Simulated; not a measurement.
# Si on an Al site in AlGaN2

What does a Si on an Al site cost in AlGaN2, and how do its neighbours move? It is set in a cell of 8 host atoms, in the charges +1, 0, -1.

Method: DFT PBE, scalar-relativistic, plane waves, PAW.

4 further runs of the same task are left out: 1 that didn't finish, 3 set aside as unsound or not needed.

**1. The starting structure**

The structure is tetragonal, space group P-4m2 (No. 115). The conventional cell has a = 3.168 Å, b = 3.168 Å, c = 4.463 Å, α = 90.00°, β = 90.00°, γ = 90.00°. Around Al (site symmetry -4m2) lie 4 N at 1.91 Å. Ga (site symmetry -4m2) has 4 N at 1.97 Å as nearest neighbours. N (site symmetry 2mm) is surrounded by 2 Al at 1.91 Å and 2 Ga at 1.97 Å.

Coordinates:

```
Al Ga N
1.0
     3.16827    0.00000    0.00000
     0.00000    3.16827    0.00000
     0.00000    0.00000    4.46314
Al Ga N
1 1 2
Direct
  0.50000 0.50000 0.50000
  0.00000 0.00000 0.00000
  0.50000 0.00000 0.73827
  0.00000 0.50000 0.26173
```

It goes back to an entry of the Materials Project, which need not be the stable form.

It is the result of an earlier relaxation at this level (volume 11.20 Å³/atom; gap on the mesh: 2.65 eV).

The host's static dielectric tensor, from an earlier linear-response run, has a mean of 9.64.

The perfect supercell (rows 0 0 1; 1 -1 0; 1 1 0 in vectors of this cell) was computed beforehand with the same settings: E(σ→0) = -10184.2071 eV for 8 atoms, gap 2.64 eV on its own mesh.

**2. Making the defect**

The atom at (0.500, 0.000, 0.500) of the supercell is replaced. The other atoms start on their ideal sites. Its neighbours are 4 N at 1.91 Å.

**3. Charge state 0**

The input, input.yaml:

```yaml
crystal:
  lattice:
    - [0.0, 0.0, 4.4631407588]
    - [3.1682734759, -3.1682734759, 0.0]
    - [3.1682734759, 3.1682734759, 0.0]
  atoms:
    - { symbol: Si, position: [0.5, 0.0, 0.5], spin: 0.2 }
    - { symbol: Al, position: [0.5, 0.5, 0.0] }
    - { symbol: Ga, position: [0.0, 0.5, 0.5] }
    - { symbol: Ga, position: [0.0, 0.0, 0.0] }
    - { symbol: "N", position: [0.7382749162, 0.25, 0.25], spin: 0.2 }
    - { symbol: "N", position: [0.7382749162, 0.75, 0.75], spin: 0.2 }
    - { symbol: "N", position: [0.2617250838, 0.75, 0.25], spin: 0.2 }
    - { symbol: "N", position: [0.2617250838, 0.25, 0.75], spin: 0.2 }
  host:
    lattice:
      - [3.1682734759, 0.0, 0.0]
      - [0.0, 3.1682734759, 0.0]
      - [0.0, 0.0, 4.4631407588]
    atoms:
      - { symbol: Al, position: [0.5, 0.5, 0.5] }
      - { symbol: Ga, position: [0.0, 0.0, 0.0] }
      - { symbol: "N", position: [0.5, 0.0, 0.7382749162] }
      - { symbol: "N", position: [0.0, 0.5, 0.2617250838] }
basis:
  ecutwfc: 420
  xc_grid: 2
kpoints:
  mp_grid: { grid: [3, 3, 3], shift: [0.0, 0.0, 0.0] }
hamiltonian:
  xc: pbe
scf:
  occupations: { method: gaussian, width: 0.01 }
output:
  forces: true
  stress: false
  eigenvalues: true
  populations: true
  charged_corrections:
    defect_position: [0.5, 0.0, 0.5]
    epsilon: [[9.6244, 0.0, 0.0], [0.0, 9.6244, 0.0], [0.0, 0.0, 9.6691]]
  write_density: true
  write_potential: true
  elf: true
  volumetric_format: npy
magnetization:
  spin_polarized: true
relax:
  adjacent_minimum: "off"
  f_tol: 0.025
  max_steps: 45
```

Launch:

```
$ dft run input.yaml --threads 4 --pin off --max-ram 10240MiB --backend cpu --events-out ev --progress --plain --runs-dir out
```

Log, shortened:

```text
Warning: RAYON_NUM_THREADS=4 ignored (pool sized by the plan → 4); use --threads N
[...]
Pseudopotentials: kind: paw
Pseudopotential: Si, paw, valence charge 4, recommended cutoff 420 eV (normal), Si.paw
Pseudopotential: Al, paw, valence charge 3, recommended cutoff 420 eV (normal), Al.paw
Pseudopotential: Ga, paw, valence charge 13, recommended cutoff 420 eV (normal), Ga.paw
Pseudopotential: N, paw, valence charge 5, recommended cutoff 420 eV (normal), N.paw
Functional definition: PBE
[...]
Crystal: 8 atoms, lattice volume = 89.602 Å³
Basis set: ecut = 420 eV, 1759 PW (Γ), exchange–correlation on 60×60×60 points (8 copies of the dense FFT grid, shifted against one another)
[...]
relax step   2: F+E_penalty+E_count = -10279.97516295 eV  Δ(F+E_penalty+E_count) = -2.021e-1 eV  max|allowed force component| = 9.250e-1 eV/Å  Δτ_max = 0.0354 Å  (6 SCF iters, dr2 threshold 1.00e-4 eV, accepted)
[...]
relax step   3: F+E_penalty+E_count = -10280.08710921 eV  Δ(F+E_penalty+E_count) = -1.119e-1 eV  max|allowed force component| = 5.421e-1 eV/Å  Δτ_max = 0.0900 Å  (6 SCF iters, dr2 threshold 5.35e-5 eV, accepted)
[...]
spin=Collinear: Resta preconditioning applied to the charge; magnetization (m = ρ↑ − ρ↓) channel mixes plain (no charge-response kernel on spin).
[...]
SCF iter   3: F=—  HF=-10280.124827 eV  |F-HF|=—  |Δ(HF+E_count)|=   1.85e-3  Δρ=2.07e-4 (↑2.07e-4 ↓1.85e-4)  dr2=5.47e-5  dr2_m=4.00e-6  M=0.037 μB ∫|m|=0.038 μB  β_m=0.57  ethr=1.36e-5  ⟨swp⟩=3.8  Hψ=700  notcnv=0  defer=30
[...]
```

**4. The log goes on: Si on a Al site (c), charge +0, atoms relaxed at the host's cell**

The log, continued:

```text
SCF iter   4: F=-10280.124829 eV  HF=-10280.124829 eV  |F-HF|=1.55e-7  |Δ(HF+E_count)|=   1.12e-6  Δρ=9.98e-5 (↑9.98e-5 ↓8.63e-5)  dr2=1.52e-5  dr2_m=1.09e-6  M=0.036 μB ∫|m|=0.038 μB  β_m=0.69  ethr=1.03e-7  ⟨swp⟩=15.6  Hψ=3922  notcnv=0
iter 5 did not close the SCF: its close was put off for a magnetic moment that had not settled (scf_convergence_deferred on its scf_iter line)
SCF iter   5: F=-10280.124831 eV  HF=-10280.124832 eV  |F-HF|=1.29e-6  |Δ(HF+E_count)|=   3.75e-6  Δρ=4.41e-5 (↑4.41e-5 ↓4.16e-5)  dr2=3.31e-6  dr2_m=1.21e-7  M=0.036 μB ∫|m|=0.038 μB  β_m=0.62  ethr=2.87e-8  ⟨swp⟩=8.7  Hψ=3003  notcnv=0
SCF iter   6: F=-10280.124832 eV  HF=-10280.124832 eV  |F-HF|=5.81e-8  |Δ(HF+E_count)|=   1.80e-9  Δρ=8.40e-6 (↑8.40e-6 ↓8.15e-6)  dr2=1.82e-7  dr2_m=2.47e-9  M=0.036 μB ∫|m|=0.038 μB  ethr=6.24e-9  ⟨swp⟩=7.1  Hψ=2894  notcnv=0
the starting moments were not kept: the SCF closed with an absolute magnetisation of 3.7e-2 μB, where they sum to 1 μB in size (5 sites). That is at most 0.1 of that sum.
SCF 4 converged in 6 iterations: F = -10280.124832 eV  dr2 = 1.82e-7
relax step   4: F+E_penalty+E_count = -10280.12483239 eV  Δ(F+E_penalty+E_count) = -3.772e-2 eV  max|allowed force component| = 2.988e-2 eV/Å  Δτ_max = 0.0272 Å  (6 SCF iters, dr2 threshold 1.00e-4 eV, accepted)
iter 1 solved again at ethr=3.43e-10 eV; its pass at ethr=3.10e-3 eV (dr2=1.82e-7 eV) is discarded
SCF iter   1: F=—  HF=-10280.124832 eV  |F-HF|=—  |Δ(HF+E_count)|=         —  Δρ=8.40e-6 (↑8.40e-6 ↓8.15e-6)  dr2=1.82e-7  dr2_m=2.47e-9  M=0.036 μB ∫|m|=0.038 μB  β_m=0.30  ethr=3.43e-10  ⟨swp⟩=1.0  Hψ=1128  notcnv=0
preconditioner: auto → Resta (q_TF=auto, 2.500 Å⁻¹)  ε∞=4.4  [insulator: Δε(μ)=0.365 eV  Ē_g=15.438 eV  σ=0.010 eV  W_gap=0.75  n_scr=26 (ndim 8)  ℏωp=28.6 eV  f_vac=0.000  D(μ)=6.77/eV (n_scr^D=80)  ε∞_Penn≈4.4]
spin=Collinear: Resta preconditioning applied to the charge; magnetization (m = ρ↑ − ρ↓) channel mixes plain (no charge-response kernel on spin).
SCF iter   2: F=—  HF=-10280.124832 eV  |F-HF|=—  |Δ(HF+E_count)|=   2.74e-8  Δρ=6.37e-6 (↑6.37e-6 ↓6.13e-6)  dr2=1.05e-7  dr2_m=1.41e-9  M=0.036 μB ∫|m|=0.038 μB  β_m=0.65  ethr=3.43e-10  ⟨swp⟩=1.0  Hψ=390  notcnv=0
SCF iter   3: F=-10280.124832 eV  HF=-10280.124832 eV  |F-HF|=1.66e-9  |Δ(HF+E_count)|=   6.49e-8  Δρ=1.78e-6 (↑1.78e-6 ↓1.72e-6)  dr2=9.50e-9  dr2_m=3.33e-11  M=0.036 μB ∫|m|=0.038 μB  ethr=1.89e-10  ⟨swp⟩=7.2  Hψ=2202  notcnv=0
the starting moments were not kept: the SCF closed with an absolute magnetisation of 3.7e-2 μB, where they sum to 1 μB in size (5 sites). That is at most 0.1 of that sum.
SCF 5 converged in 3 iterations: F = -10280.124832 eV  dr2 = 9.50e-9
relax step   5: F+E_penalty+E_count = -10280.12483242 eV  Δ(F+E_penalty+E_count) = -3.254e-8 eV  max|allowed force component| = 2.986e-2 eV/Å  Δτ_max = 0.0000 Å  (3 SCF iters, accepted)
SCF iter   1: F=—  HF=-10280.124853 eV  |F-HF|=—  |Δ(HF+E_count)|=         —  Δρ=1.73e-4 (↑1.25e-4 ↓1.73e-4)  dr2=1.01e-4  dr2_m=1.70e-6  M=0.036 μB ∫|m|=0.038 μB  β_m=0.30  ethr=3.62e-6  ⟨swp⟩=2.8  Hψ=927  notcnv=0  defer=30
preconditioner: auto → Resta (q_TF=auto, 2.500 Å⁻¹)  ε∞=4.4  [insulator: Δε(μ)=0.364 eV  Ē_g=15.440 eV  σ=0.010 eV  W_gap=0.75  n_scr=26 (ndim 8)  ℏωp=28.6 eV  f_vac=0.000  D(μ)=6.76/eV (n_scr^D=80)  ε∞_Penn≈4.4]
spin=Collinear: Resta preconditioning applied to the charge; magnetization (m = ρ↑ − ρ↓) channel mixes plain (no charge-response kernel on spin).
SCF iter   2: F=—  HF=-10280.124840 eV  |F-HF|=—  |Δ(HF+E_count)|=   1.31e-5  Δρ=1.24e-4 (↑9.03e-5 ↓1.24e-4)  dr2=4.85e-5  dr2_m=9.53e-7  M=0.036 μB ∫|m|=0.038 μB  β_m=0.63  ethr=1.91e-7  ⟨swp⟩=1.2  Hψ=518  notcnv=0  defer=30
SCF iter   3: F=—  HF=-10280.124830 eV  |F-HF|=—  |Δ(HF+E_count)|=   1.01e-5  Δρ=2.03e-5 (↑2.03e-5 ↓1.62e-5)  dr2=5.27e-7  dr2_m=2.00e-8  M=0.036 μB ∫|m|=0.038 μB  β_m=0.58  ethr=9.15e-8  ⟨swp⟩=2.0  Hψ=545  notcnv=0  defer=30
SCF iter   4: F=—  HF=-10280.124830 eV  |F-HF|=—  |Δ(HF+E_count)|=   2.29e-7  Δρ=9.26e-6 (↑9.26e-6 ↓6.47e-6)  dr2=1.26e-7  dr2_m=7.03e-9  M=0.036 μB ∫|m|=0.038 μB  β_m=0.70  ethr=1.89e-10  ⟨swp⟩=12.3  Hψ=2900  notcnv=0
iter 5 did not close the SCF: its close was put off for a magnetic moment that had not settled (scf_convergence_deferred on its scf_iter line)
SCF iter   5: F=-10280.124830 eV  HF=-10280.124830 eV  |F-HF|=1.76e-9  |Δ(HF+E_count)|=   1.57e-8  Δρ=2.42e-6 (↑2.42e-6 ↓2.30e-6)  dr2=1.32e-8  dr2_m=5.93e-10  M=0.036 μB ∫|m|=0.038 μB  β_m=0.79  ethr=1.89e-10  ⟨swp⟩=7.0  Hψ=2211  notcnv=0
SCF iter   6: F=-10280.124830 eV  HF=-10280.124830 eV  |F-HF|=1.27e-11  |Δ(HF+E_count)|=   3.63e-9  Δρ=4.80e-7 (↑4.30e-7 ↓4.80e-7)  dr2=6.14e-10  dr2_m=4.44e-12  M=0.036 μB ∫|m|=0.038 μB  ethr=2.48e-11  ⟨swp⟩=4.6  Hψ=2158  notcnv=0
the starting moments were not kept: the SCF closed with an absolute magnetisation of 3.7e-2 μB, where they sum to 1 μB in size (5 sites). That is at most 0.1 of that sum.
SCF 6 converged in 6 iterations: F = -10280.124830 eV  dr2 = 6.14e-10
relax step   6: F+E_penalty+E_count = -10280.12483003 eV  Δ(F+E_penalty+E_count) = +2.389e-6 eV  max|allowed force component| = 2.648e-2 eV/Å  Δτ_max = 0.0029 Å  (6 SCF iters, rejected (line search))
SCF iter   1: F=—  HF=-10280.124963 eV  |F-HF|=—  |Δ(HF+E_count)|=         —  Δρ=1.16e-4 (↑8.30e-5 ↓1.16e-4)  dr2=4.73e-5  dr2_m=8.54e-7  M=0.036 μB ∫|m|=0.038 μB  β_m=0.30  ethr=8.04e-7  ⟨swp⟩=2.4  Hψ=1007  notcnv=0  defer=30
preconditioner: auto → Resta (q_TF=auto, 2.500 Å⁻¹)  ε∞=4.4  [insulator: Δε(μ)=0.366 eV  Ē_g=15.437 eV  σ=0.010 eV  W_gap=0.75  n_scr=26 (ndim 8)  ℏωp=28.6 eV  f_vac=0.000  D(μ)=6.77/eV (n_scr^D=80)  ε∞_Penn≈4.4]
spin=Collinear: Resta preconditioning applied to the charge; magnetization (m = ρ↑ − ρ↓) channel mixes plain (no charge-response kernel on spin).
SCF iter   2: F=—  HF=-10280.124956 eV  |F-HF|=—  |Δ(HF+E_count)|=   6.52e-6  Δρ=8.17e-5 (↑5.91e-5 ↓8.17e-5)  dr2=2.25e-5  dr2_m=4.75e-7  M=0.036 μB ∫|m|=0.038 μB  β_m=0.62  ethr=8.93e-8  ⟨swp⟩=1.0  Hψ=516  notcnv=0  defer=30
SCF iter   3: F=—  HF=-10280.124950 eV  |F-HF|=—  |Δ(HF+E_count)|=   5.86e-6  Δρ=1.11e-5 (↑1.11e-5 ↓8.49e-6)  dr2=1.27e-7  dr2_m=9.41e-9  M=0.036 μB ∫|m|=0.038 μB  β_m=0.62  ethr=4.25e-8  ⟨swp⟩=2.0  Hψ=545  notcnv=0  defer=30
iter 4 did not close the SCF: its close was put off for a magnetic moment that had not settled (scf_convergence_deferred on its scf_iter line)
SCF iter   4: F=-10280.124950 eV  HF=-10280.124950 eV  |F-HF|=4.87e-9  |Δ(HF+E_count)|=   9.05e-9  Δρ=4.54e-6 (↑4.54e-6 ↓3.23e-6)  dr2=2.61e-8  dr2_m=2.28e-9  M=0.036 μB ∫|m|=0.038 μB  β_m=0.70  ethr=1.89e-10  ⟨swp⟩=11.8  Hψ=2701  notcnv=0
iter 5 did not close the SCF: its close was put off for a magnetic moment that had not settled (scf_convergence_deferred on its scf_iter line)
SCF iter   5: F=-10280.124950 eV  HF=-10280.124950 eV  |F-HF|=7.61e-9  |Δ(HF+E_count)|=   5.21e-9  Δρ=2.56e-6 (↑2.56e-6 ↓2.12e-6)  dr2=1.34e-8  dr2_m=4.35e-10  M=0.036 μB ∫|m|=0.038 μB  β_m=0.60  ethr=4.93e-11  ⟨swp⟩=5.0  Hψ=2378  notcnv=0
SCF iter   6: F=-10280.124950 eV  HF=-10280.124950 eV  |F-HF|=5.82e-11  |Δ(HF+E_count)|=   1.25e-9  Δρ=6.02e-7 (↑6.02e-7 ↓5.89e-7)  dr2=9.72e-10  dr2_m=3.45e-11  M=0.036 μB ∫|m|=0.038 μB  ethr=2.53e-11  ⟨swp⟩=4.3  Hψ=2164  notcnv=0
the starting moments were not kept: the SCF closed with an absolute magnetisation of 3.7e-2 μB, where they sum to 1 μB in size (5 sites). That is at most 0.1 of that sum.
SCF 7 converged in 6 iterations: F = -10280.124950 eV  dr2 = 9.72e-10
relax step   7: F+E_penalty+E_count = -10280.12495013 eV  Δ(F+E_penalty+E_count) = -1.177e-4 eV  max|allowed force component| = 4.851e-3 eV/Å  Δτ_max = 0.0014 Å  (6 SCF iters, accepted)
SCF converged after 6 iterations
Magnetization: 0.0364 μB (26.5182 up, 26.4818 down)
Absolute magnetization: 0.0372 μB (∫|ρ↑−ρ↓|, with the PAW one-centre terms)
Spin contamination: 0.0000 ħ² per cell (⟨S²⟩ above its minimum at these occupations)
Per-site moments (μB) at R_I (Å): [(0.0006743829198812497, 0.7474438671405308), (0.00016947466598946334, 0.7982129481961062), (0.000905667733539117, 0.8283624395510266), (0.0009056677335388466, 0.8283624395510264), (0.004391170620690421, 0.7474438671405309), (0.004391170620690405, 0.7474438671405311), (0.0043911706206904485, 0.7474438671405308), (0.004391170620690451, 0.7474438671405308)]
Free energy (F): -10280.124950 eV
Harris-Foulkes:  -10280.124950 eV  (|F-HF|=5.82e-11)
Internal energy: -10280.124612 eV  (E = F + TS)
E sigma→0 (E₀):  -10280.124781 eV
Entropy (-TS):   -0.000338 eV (-0.042 meV/atom)
Fermi energy:    12.324515 eV
--- Per-component energies (eV) ---
  E_band       = -1.842599
  E_kinetic    = 825.661663
  E_local      = -4847.390952  (includes V_loc(G=0)·N_el)
  E_nonlocal   = 1073.142869
  E_hartree    = 2183.099995
  E_xc         = -474.564556
  E_vxc        = -499.426157  (∫ρ·V_xc dr)
  E_paw        = -5475.617792  (= ΣΔE_a)
  E_vpaw       = -920.029951  (= ΣTr[D̂ρ^β])
  E_aug_tail   = 0.000213  (compensation charges beyond the density's cutoff)
  E_ewald      = -3564.456050
  E_smearing   = -0.000338  (= −TS)
  E_closure    = 0.000000  (closes the sum)
  Σ components = -10280.124950   (vs F -10280.124950, Δ=0.00e0)
--- Forces (eV/Å), atoms counted from 1 ---
  atom   1  Si     0.00000000     0.00000000     0.00000000
  atom   2  Al     0.00000000     0.00000000    -0.00000000
  atom   3  Ga     0.00000000     0.00000000     0.00000000
  atom   4  Ga     0.00000000    -0.00000000     0.00000000
  atom   5  N     -0.00000000    -0.00332027     0.00485101
  atom   6  N     -0.00000000     0.00332027     0.00485101
  atom   7  N     -0.00332027     0.00000000    -0.00485101
  atom   8  N      0.00332027     0.00000000    -0.00485101
  max |Σ_I F_I| component: 1.39e-16 eV/Å
--- Band table (eV; the first three rows and the last of 12) ---
  k-point 0 ↑: bands = ["-7.5794", "-5.7085", "-5.7085", "-5.6730", "-4.6850", "-4.6368", "-4.6368", "-4.5990", "-4.5334", "-4.5103", "-4.4850", "-3.7402", "-3.6123", "-3.6123", "1.1886", "2.5078", "3.0930", "5.0734", "5.0734", "5.1217", "6.1265", "6.1265", "6.2059", "7.5155", "7.9834", "7.9834", "10.4326", "11.2718", "11.2718", "11.7820", "13.8608", "14.8084", "16.1432", "18.5917", "18.6041"]
  k-point 1 ↑: bands = ["-7.1553", "-6.0332", "-5.7151", "-5.6766", "-4.6636", "-4.6605", "-4.6100", "-4.5930", "-4.5766", "-4.5320", "-4.5147", "-4.1791", "-3.6132", "-3.4988", "1.7622", "3.2435", "3.7489", "4.3710", "4.5836", "4.6936", "5.1677", "6.1120", "6.2339", "6.4077", "7.2639", "7.5216", "12.1779", "12.3043", "13.1089", "13.2407", "14.7844", "16.1007", "16.8785", "17.7345", "18.6570"]
  k-point 2 ↑: bands = ["-6.8088", "-6.0076", "-5.8381", "-5.7575", "-4.6702", "-4.6309", "-4.6251", "-4.5891", "-4.5851", "-4.5345", "-4.4656", "-4.0460", "-4.0311", "-3.6056", "2.2097", "3.0270", "3.2037", "3.9799", "4.4296", "4.8219", "5.3289", "5.8579", "6.3757", "6.6551", "6.8447", "7.8416", "13.2072", "13.3895", "13.7506", "14.0033", "15.7867", "15.8211", "16.6225", "17.3480", "18.0536"]
  k-point 5 ↓: bands = ["-6.6446", "-6.0067", "-5.7909", "-5.7895", "-4.6322", "-4.6295", "-4.6289", "-4.5705", "-4.5660", "-4.5191", "-4.4059", "-4.0078", "-3.9764", "-3.7532", "1.4204", "2.0512", "2.3505", "3.0381", "5.3315", "5.8717", "5.9454", "6.5561", "6.6779", "7.2758", "7.4979", "7.6722", "12.6995", "13.6824", "13.8468", "14.6366", "15.4114", "15.7682", "16.1101", "17.5368", "17.9712"]
--- Relaxed structure (7 steps of the walk, 6 accepted, 0 SCFs on fresh bases) ---
  F+E_penalty+E_count = -10280.12495013 eV   max|allowed force component| = 4.851e-3 eV/Å
  atoms:
    - { symbol: Si, position: [0.5, 0.0, 0.5] }
    - { symbol: Al, position: [0.5, 0.5, 0.0] }
    - { symbol: Ga, position: [5.830166142160461e-19, 0.5, 0.5] }
    - { symbol: Ga, position: [5.830166142160461e-19, 4.1064719219448875e-19, 4.1064719219448826e-19] }
    - { symbol: N, position: [0.72395558547102, 0.23851425538460225, 0.26148574461539775] }
    - { symbol: N, position: [0.72395558547102, 0.7614857446153979, 0.7385142553846024] }
    - { symbol: N, position: [0.27604441452898004, 0.7614857446153978, 0.2614857446153977] }
    - { symbol: N, position: [0.27604441452898004, 0.2385142553846022, 0.7385142553846022] }
--- Löwdin populations: 8 sites ---
  site symbol       q [e]    m [muB]
     0     Si      2.6800     0.0021
     1     Al      1.9564     0.0017
     2     Ga     12.3767     0.0049
     3     Ga     12.3767     0.0049
     4      N      5.8254     0.0054
     5      N      5.8254     0.0054
     6      N      5.8254     0.0054
     7      N      5.8254     0.0054
  spilling = 0.005822 (of n_electrons = 53.000000)
```

Run time: 5.1 s. Hardware: 4 threads of AMD EPYC 9R45 (Zen 5), shared host; peak memory 0.45 GiB.

Relaxation path:

```
step  energy from step 1 (eV/cell)  largest force component (eV/Å)
   1                        0.0000                          1.3337
   2                       -0.2021                          0.9250
   3                       -0.3140                          0.5421
   4                       -0.3517                          0.0299
   5                       -0.3517                          0.0299
  6x                       -0.3517                          0.0265
   7                       -0.3519                          0.0049
```

Step 1 is the start. Step 5 solves the same geometry again. 1 step was tried and not accepted (marked x).

The largest move, 0.10 Å, is shared by several atoms, N7 among them.

For the maps the cell is shifted so that the defect's site lies at its middle.

Density in a lattice plane of the grid's cell (edges 4.46 and 4.48 Å, at 0.522 of the third edge), which holds Si and Ga.

Values in e/Å³, 12 rows by 12 columns:
```
12.36  3.67  0.62  0.24  0.13  0.08  0.06  0.08  0.13  0.24  0.62  3.67
 0.92  0.61  0.37  0.28  0.21  0.14  0.12  0.14  0.21  0.28  0.37  0.61
 0.21  0.23  0.27  0.32  0.32  0.27  0.24  0.27  0.32  0.32  0.27  0.23
 0.09  0.12  0.19  0.31  0.40  0.38  0.33  0.38  0.40  0.31  0.19  0.12
 0.05  0.07  0.13  0.25  0.37  0.29  0.18  0.28  0.37  0.25  0.13  0.07
 0.02  0.05  0.11  0.22  0.31  0.17  0.07  0.17  0.31  0.22  0.11  0.05
 0.05  0.07  0.13  0.25  0.37  0.28  0.18  0.29  0.37  0.25  0.13  0.07
 0.09  0.12  0.19  0.31  0.40  0.38  0.33  0.38  0.40  0.31  0.19  0.12
 0.21  0.23  0.27  0.32  0.32  0.27  0.24  0.27  0.32  0.32  0.27  0.23
 0.92  0.61  0.37  0.28  0.21  0.14  0.12  0.14  0.21  0.28  0.37  0.61
12.36  3.67  0.62  0.24  0.13  0.08  0.06  0.08  0.13  0.24  0.62  3.67
52.61 12.47  0.93  0.23  0.10  0.06  0.04  0.06  0.10  0.23  0.93 12.47
```
Columns run along the first of these edges and rows up along the second, over one cell in 12 and 12 even steps from the bottom left corner. Atoms in the plane (fractional): Si at (0.50, 0.50), Ga at (0.00, 1.00).

ELF in the same plane.

Values, 12 rows by 12 columns:
```
0.03 0.09 0.21 0.21 0.14 0.06 0.03 0.06 0.14 0.21 0.21 0.09
0.19 0.21 0.27 0.40 0.32 0.16 0.09 0.16 0.32 0.39 0.27 0.21
0.17 0.21 0.39 0.51 0.50 0.36 0.24 0.35 0.50 0.51 0.38 0.21
0.09 0.14 0.31 0.51 0.62 0.48 0.28 0.47 0.62 0.50 0.31 0.14
0.03 0.05 0.16 0.36 0.47 0.27 0.15 0.26 0.47 0.35 0.16 0.05
0.00 0.03 0.09 0.24 0.27 0.15 0.36 0.15 0.27 0.24 0.09 0.03
0.03 0.05 0.16 0.35 0.47 0.26 0.15 0.27 0.47 0.36 0.16 0.05
0.09 0.14 0.31 0.50 0.62 0.47 0.28 0.48 0.62 0.51 0.31 0.14
0.17 0.21 0.38 0.51 0.50 0.35 0.24 0.36 0.50 0.51 0.39 0.21
0.19 0.21 0.27 0.39 0.32 0.16 0.09 0.16 0.32 0.40 0.27 0.21
0.03 0.09 0.21 0.21 0.14 0.06 0.03 0.06 0.14 0.21 0.21 0.09
0.49 0.03 0.19 0.17 0.09 0.03 0.01 0.03 0.09 0.17 0.19 0.03
```
Columns run along the first of these edges and rows up along the second, over one cell in 12 and 12 even steps from the bottom left corner. Atoms in the plane (fractional): Si at (0.50, 0.50), Ga at (0.00, 1.00).

Both are smooth fields of the valence electrons: close to the nuclei they are not physical.

Outside the cores ELF peaks at 0.90 on the N–Al line, 0.8 Å from N; 0.88 on the N–Si line, 0.8 Å from N; 0.85 on the N–Ga line, 0.7 Å from N.

(Continued in part 2 of 3.)
